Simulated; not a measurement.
# Y: response to strain

Y is deformed so: equal xx and yy strain of +1 %. What stress and forces result, by LAPW, PAW and all-electron datasets made for the crystal?

Program: an electronic-structure code. Level of theory: DFT LDA, scalar-relativistic. These are calculated values, not measurements.

## 1. The starting structure

Symmetry: Fm-3m, No. 225, cubic system. Conventional cell: a = 4.970 Å, b = 4.970 Å, c = 4.970 Å, α = 90.00°, β = 90.00°, γ = 90.00°. Around Y (site symmetry m-3m) lie 12 Y at 3.51 Å.

Structure file:

```cif
data_structure
_symmetry_space_group_name_H-M 'P 1'
_symmetry_Int_Tables_number 1
_cell_length_a 3.5143
_cell_length_b 3.5143
_cell_length_c 3.5143
_cell_angle_alpha 60.000
_cell_angle_beta 60.000
_cell_angle_gamma 60.000
_cell_volume 30.69
loop_
_atom_site_label
_atom_site_type_symbol
_atom_site_fract_x
_atom_site_fract_y
_atom_site_fract_z
_atom_site_occupancy
Y1 Y 0.00000 0.00000 0.00000 1
```

## 2. The deformed structure

Space group Fm-3m before, I4/mmm after.

## 3. All-electron LAPW

input.yaml reads:

```yaml
crystal:
  lattice:
    - [0.0, 2.50985, 2.485]
    - [2.50985, 0.0, 2.485]
    - [2.50985, 2.50985, 0.0]
  atoms:
    - { symbol: "Y", position: [0.0, 0.0, 0.0] }
kpoints:
  mp_grid: { grid: [13, 13, 13] }
  band_path:
    path:
      - [0.0, 0.0, 0.0]
      - [0.0, 0.5, 0.5]
      - [0.25, 0.75, 0.5]
      - [0.0, 0.5, 0.0]
      - [0.0, 0.0, 0.0]
      - [0.5, 0.5, 0.0]
      - [0.3775125, 0.6224875, 0.0]
      - [-0.3775125, 0.3775125, 0.0]
      - [0.0, 0.0, 0.0]
    npoints: 5
scf:
  occupations: { method: fermi_dirac, width: 0.05 }
hamiltonian:
  xc: lda
  pseudopotentials: { kind: all_electron, lapw: { basis_error: 0.001 } }
output:
  forces: true
  stress: true
  eigenvalues: true
```

Launch:

```console
> dft run input.yaml --threads 1 --pin off --max-ram 3072MiB --backend cpu --events-out ev --progress --plain --runs-dir out
```

What it wrote, shortened:

```text
LAPW: plane waves up to 5.958 Å⁻¹, error target 1.0e-3 eV per atom; small_component_spin mean_spin; Y in spheres of 1.766 Å, 21 of its electrons in bands, Dirac shells []
[...]
Pseudopotentials: kind: all_electron
Pseudopotential: Y, LAPW, valence charge 21, Koelling and Harmon's equation, gaussian nucleus
Functional definition: SPW92
[...]
Crystal: 1 atoms, lattice volume = 31.308 Å³
Basis set: ecut = 135.26726060414663 eV, 113 PW (Γ), exchange–correlation at level 2
Bands: 15, of which v1, the nominal top of the filled ones, is band 11 counted from 1 (10 counted from 0)
Symmetry: 16 space group operations
Space group: I4/mmm (ITA 139), of the structure as read, at distance tolerance 3.2e-5 Å
k-points: 196 of 2197
[...]
SCF iter   1: F=—  HF=-92016.335265 eV  |F-HF|=—  |Δ(HF+E_count)|=         —  Δρ=6.86e-3  dr2=1.59e-2  ethr=7.46e-5  ⟨swp⟩=3.2  Hψ=20445  notcnv=0
[...]
SCF iter   7: F=-92016.316190 eV  HF=-92016.316190 eV  |F-HF|=2.49e-9  |Δ(HF+E_count)|=   3.53e-7  Δρ=5.45e-6  dr2=5.89e-9  ethr=9.64e-9  ⟨swp⟩=2.0  Hψ=8599  notcnv=0
[...]
NSCF: frozen V_eff on 41 k-points
SCF converged after 7 iterations
Free energy (F): -92016.316190 eV
[...]
E sigma→0 (E₀):  -92016.310155 eV
Entropy (-TS):   -0.012071 eV (-12.071 meV/atom)
Fermi energy:    11.214009 eV
[...]
--- Forces (eV/Å), atoms counted from 1 ---
  atom   1  Y     -0.00000000     0.00000000     0.00000000
[...]
--- Stress (GPa, compression-positive) ---
       -2.604565       0.000000       0.000000
        0.000000      -2.604565       0.000000
        0.000000       0.000000      -2.293611
  P = ⅓ Tr σ = -2.5009 GPa (-25.009 kbar)
--- Band table (eV; the first three rows and the last of 196) ---
  k-point 0: bands = ["-134.4190", "-134.4187", "-134.4168", "-134.4168", "-134.4167", "-31.2282", "-10.9397", "-10.9397", "-10.9385", "6.4453", "12.9641", "12.9641", "13.0475", "15.0232", "15.1449"]
[...]
```

Run time: 12 s. Hardware: 1 thread of Arm Neoverse V2, shared host; peak memory 0.3 GiB.

Read from it: pressure -2.50 GPa; no gap.

## 4. Frozen-core PAW

input.yaml reads:

```yaml
crystal:
  lattice:
    - [0.0, 2.50985, 2.485]
    - [2.50985, 0.0, 2.485]
    - [2.50985, 2.50985, 0.0]
  atoms:
    - { symbol: "Y", position: [0.0, 0.0, 0.0] }
kpoints:
  mp_grid: { grid: [13, 13, 13] }
scf:
  occupations: { method: fermi_dirac, width: 0.05 }
hamiltonian:
  xc: lda
  pseudopotentials: { kind: paw }
output:
  forces: true
  stress: true
  eigenvalues: true
  efg: { contact_densities: true }
  write_density: true
  write_potential: true
  elf: true
  volumetric_format: npy
```

Launch:

```console
> dft run input.yaml --threads 1 --pin off --max-ram 3072MiB --backend cpu --events-out ev --progress --plain --runs-dir out
```

What it wrote, shortened:

```text
Y: output.efg is read without spin–orbit coupling, which moves field gradients at and beside such atoms by some per cent and up to a factor of two; PAW files take it under magnetization.noncollinear and magnetization.spin_orbit
[...]
Pseudopotentials: kind: paw
Pseudopotential: Y, paw, valence charge 11, recommended cutoff 420 eV (normal)
[... 1 set-up line as earlier in the session ...]
[...]
Crystal: 1 atoms, lattice volume = 31.308 Å³
Basis set: ecut = 420 eV, 609 PW (Γ)
Bands: 10, of which v1, the nominal top of the filled ones, is band 6 counted from 1 (5 counted from 0)
[... 2 set-up lines as earlier in the session ...]
k-points: 196 of 2197
[...]
SCF iter   1: F=—  HF=-3745.540255 eV  |F-HF|=—  |Δ(HF+E_count)|=         —  Δρ=5.15e-3  dr2=4.29e-3  ethr=1.77e-3  ⟨swp⟩=5.4  Hψ=11514  notcnv=0
[...]
SCF converged after 6 iterations
Free energy (F): -3745.539295 eV
[...]
E sigma→0 (E₀):  -3745.533260 eV
Entropy (-TS):   -0.012071 eV (-12.071 meV/atom)
Fermi energy:    9.678959 eV
[...]
--- Forces (eV/Å), atoms counted from 1 ---
  atom   1  Y      0.00000000     0.00000000    -0.00000000
[...]
--- Stress (GPa, compression-positive) ---
       -2.603712       0.000000       0.000000
        0.000000      -2.603712      -0.000000
        0.000000       0.000000      -2.292834
  P = ⅓ Tr σ = -2.5001 GPa (-25.001 kbar)
--- PAW observables at the nuclei: V_zz in 10²¹ V/m², potentials from the cell's mean, atoms counted from 1 ---
  atom   1  Y  V_zz =    +0.080875   η = 0.0000   by run symmetry: allowed
            electrostatic potential = -5715.485070 V   contact ρ = 441947.669083 e/Å³
--- Band table (eV; the first three rows and the last of 196) ---
  k-point 0: bands = ["-32.7633", "-12.4775", "-12.4775", "-12.4763", "4.9106", "11.4291", "11.4291", "11.5125", "13.4879", "13.6095"]
[...]
```

Wall time 4.9 s (1 thread of Arm Neoverse V2, shared host); peak memory 0.37 GiB.

Read from it: pressure -2.50 GPa; no gap; Vzz Y 0.08 (η = 0.00) (10²¹ V/m²).

The fields are shown in the conventional cell of this run's space group, carried over from its grid by interpolation.

Density in a lattice plane of the grid's cell (edges 3.55 and 4.97 Å, at 0.000 of the third edge), which holds Y.

Values in e/Å³, 12 rows by 8 columns:
```
3.53 2.57 0.66 0.15 0.10 0.15 0.66 2.57
1.25 0.77 0.24 0.12 0.11 0.12 0.24 0.77
0.21 0.17 0.12 0.11 0.11 0.11 0.12 0.17
0.10 0.10 0.10 0.10 0.11 0.10 0.10 0.10
0.09 0.09 0.09 0.10 0.10 0.10 0.09 0.09
0.09 0.09 0.09 0.10 0.10 0.10 0.09 0.09
0.09 0.09 0.09 0.10 0.10 0.10 0.09 0.09
0.10 0.10 0.10 0.10 0.11 0.10 0.10 0.10
0.21 0.17 0.12 0.11 0.11 0.11 0.12 0.17
1.25 0.77 0.24 0.12 0.11 0.12 0.24 0.77
3.53 2.57 0.66 0.15 0.10 0.15 0.66 2.57
3.21 3.43 1.00 0.17 0.10 0.17 1.00 3.43
```
Columns run along the first of these edges and rows up along the second, over one cell in 8 and 12 even steps from the bottom left corner. Atoms in the plane (fractional): Y at (0.00, 0.00).

ELF in the same plane.

Values, 12 rows by 8 columns:
```
0.77 0.84 0.52 0.15 0.31 0.15 0.52 0.84
0.73 0.58 0.21 0.27 0.53 0.27 0.21 0.58
0.17 0.14 0.21 0.49 0.65 0.49 0.21 0.14
0.29 0.32 0.42 0.51 0.53 0.51 0.42 0.32
0.63 0.59 0.47 0.35 0.31 0.35 0.47 0.59
0.72 0.64 0.45 0.28 0.22 0.28 0.45 0.64
0.63 0.59 0.47 0.35 0.31 0.35 0.47 0.59
0.29 0.32 0.42 0.51 0.53 0.51 0.42 0.32
0.17 0.14 0.21 0.49 0.65 0.49 0.21 0.14
0.73 0.58 0.21 0.27 0.53 0.27 0.21 0.58
0.77 0.84 0.52 0.15 0.31 0.15 0.52 0.84
0.35 0.79 0.66 0.14 0.22 0.14 0.66 0.79
```
Columns run along the first of these edges and rows up along the second, over one cell in 8 and 12 even steps from the bottom left corner. Atoms in the plane (fractional): Y at (0.00, 0.00).

Both are smooth fields of the valence electrons: close to the nuclei they are not physical.

The highest ELF values outside the cores: 0.72 between the atoms, 2.5 Å from Y.

## 5. All-electron PAW on datasets made for the crystal

input.yaml, as its differences from that of step 4:

```diff
@@ -13,3 +13,3 @@
   xc: lda
-  pseudopotentials: { kind: paw }
+  pseudopotentials: { kind: all_electron, datasets: crystal }
 output:
@@ -19,5 +19 @@
   efg: { contact_densities: true }
-  write_density: true
-  write_potential: true
-  elf: true
-  volumetric_format: npy
```

Launch:

```console
> dft run input.yaml --threads 1 --pin off --max-ram 3072MiB --backend cpu --events-out ev --progress --plain --runs-dir out
```

What it wrote, shortened:

```text
[...]
band count auto-derived: 11 (N_el = 11.0; filled up to band 6; 10 by the electrons, moments and atoms)
Y: output.efg is read without spin–orbit coupling, which moves field gradients at and beside such atoms by some per cent and up to a factor of two; PAW files take it under magnetization.noncollinear and magnetization.spin_orbit
[...]
[... 1 set-up line as earlier in the session ...]
Pseudopotential: Y, paw, valence charge 11, recommended cutoff 200 eV (normal), Koelling and Harmon's equation, gaussian nucleus
[... 1 set-up line as earlier in the session ...]
[...]
Crystal: 1 atoms, lattice volume = 31.308 Å³
Basis set: ecut = 200 eV, 181 PW (Γ)
Bands: 11, of which v1, the nominal top of the filled ones, is band 6 counted from 1 (5 counted from 0)
[... 2 set-up lines as earlier in the session ...]
k-points: 196 of 2197
[...]
In the spheres:  the bands' charges fall short by 4.0e-7 e at most (sound up to 1e-3)
Fermi energy:    11.213994 eV
[...]
  The terms above E_closure are by the made datasets' own strengths, without shells solved beside the bands.
--- Forces (eV/Å), atoms counted from 1 ---
  atom   1  Y     -0.00000000     0.00000000     0.00000000
[...]
--- Stress (GPa, compression-positive) ---
       -2.604362       0.000000       0.000000
        0.000000      -2.604362       0.000000
        0.000000       0.000000      -2.293374
  P = ⅓ Tr σ = -2.5007 GPa (-25.007 kbar)
--- PAW observables at the nuclei: V_zz in 10²¹ V/m², potentials from the cell's mean, atoms counted from 1 ---
  atom   1  Y  V_zz =    +0.081106   η = 0.0000   by run symmetry: allowed
            electrostatic potential = -5711.349286 V   contact ρ = 442008.217812 e/Å³
--- Band table (eV; the first three rows and the last of 196) ---
  k-point 0: bands = ["-31.2282", "-10.9396", "-10.9396", "-10.9384", "6.4452", "12.9640", "12.9640", "13.0474", "15.0232"]
[...]
```

Run time: 7.4 s. Hardware: 1 thread of Arm Neoverse V2, shared host; peak memory 0.34 GiB.

Result: pressure -2.50 GPa; no gap; Vzz Y 0.08 (η = 0.00) (10²¹ V/m²).

## 6. Stress and forces compared

Stress (GPa, compression positive):

| method | xx | yy | zz | yz | xz | xy |
| --- | --- | --- | --- | --- | --- | --- |
| LAPW | -2.60 | -2.60 | -2.29 | 0.00 | 0.00 | 0.00 |
| PAW | -2.60 | -2.60 | -2.29 | 0.00 | 0.00 | 0.00 |
| crystal datasets | -2.60 | -2.60 | -2.29 | 0.00 | 0.00 | 0.00 |

| method | pressure (GPa) | Vzz Y (10²¹ V/m²) | SCF cycles, all passes |
| --- | --- | --- | --- |
| LAPW | -2.50 | – | 7 |
| PAW | -2.50 | 0.08 | 6 |
| crystal datasets | -2.50 | 0.08 | 6 |

## 7. What came out

| quantity | value |
| --- | --- |
| pressure | LAPW -2.50, PAW -2.50, crystal datasets -2.50 GPa |
| largest shear or deviatoric stress (LAPW) | 0.21 GPa |

What this shows: The largest part of the stress beyond the pressure is 0.21 GPa in size, in the zz component. No run of the undeformed cell stands beside it, so the pressure holds what the given cell had before the change. PAW: stress within 0.01 GPa of LAPW. Crystal datasets: stress within 0.01 GPa of LAPW.
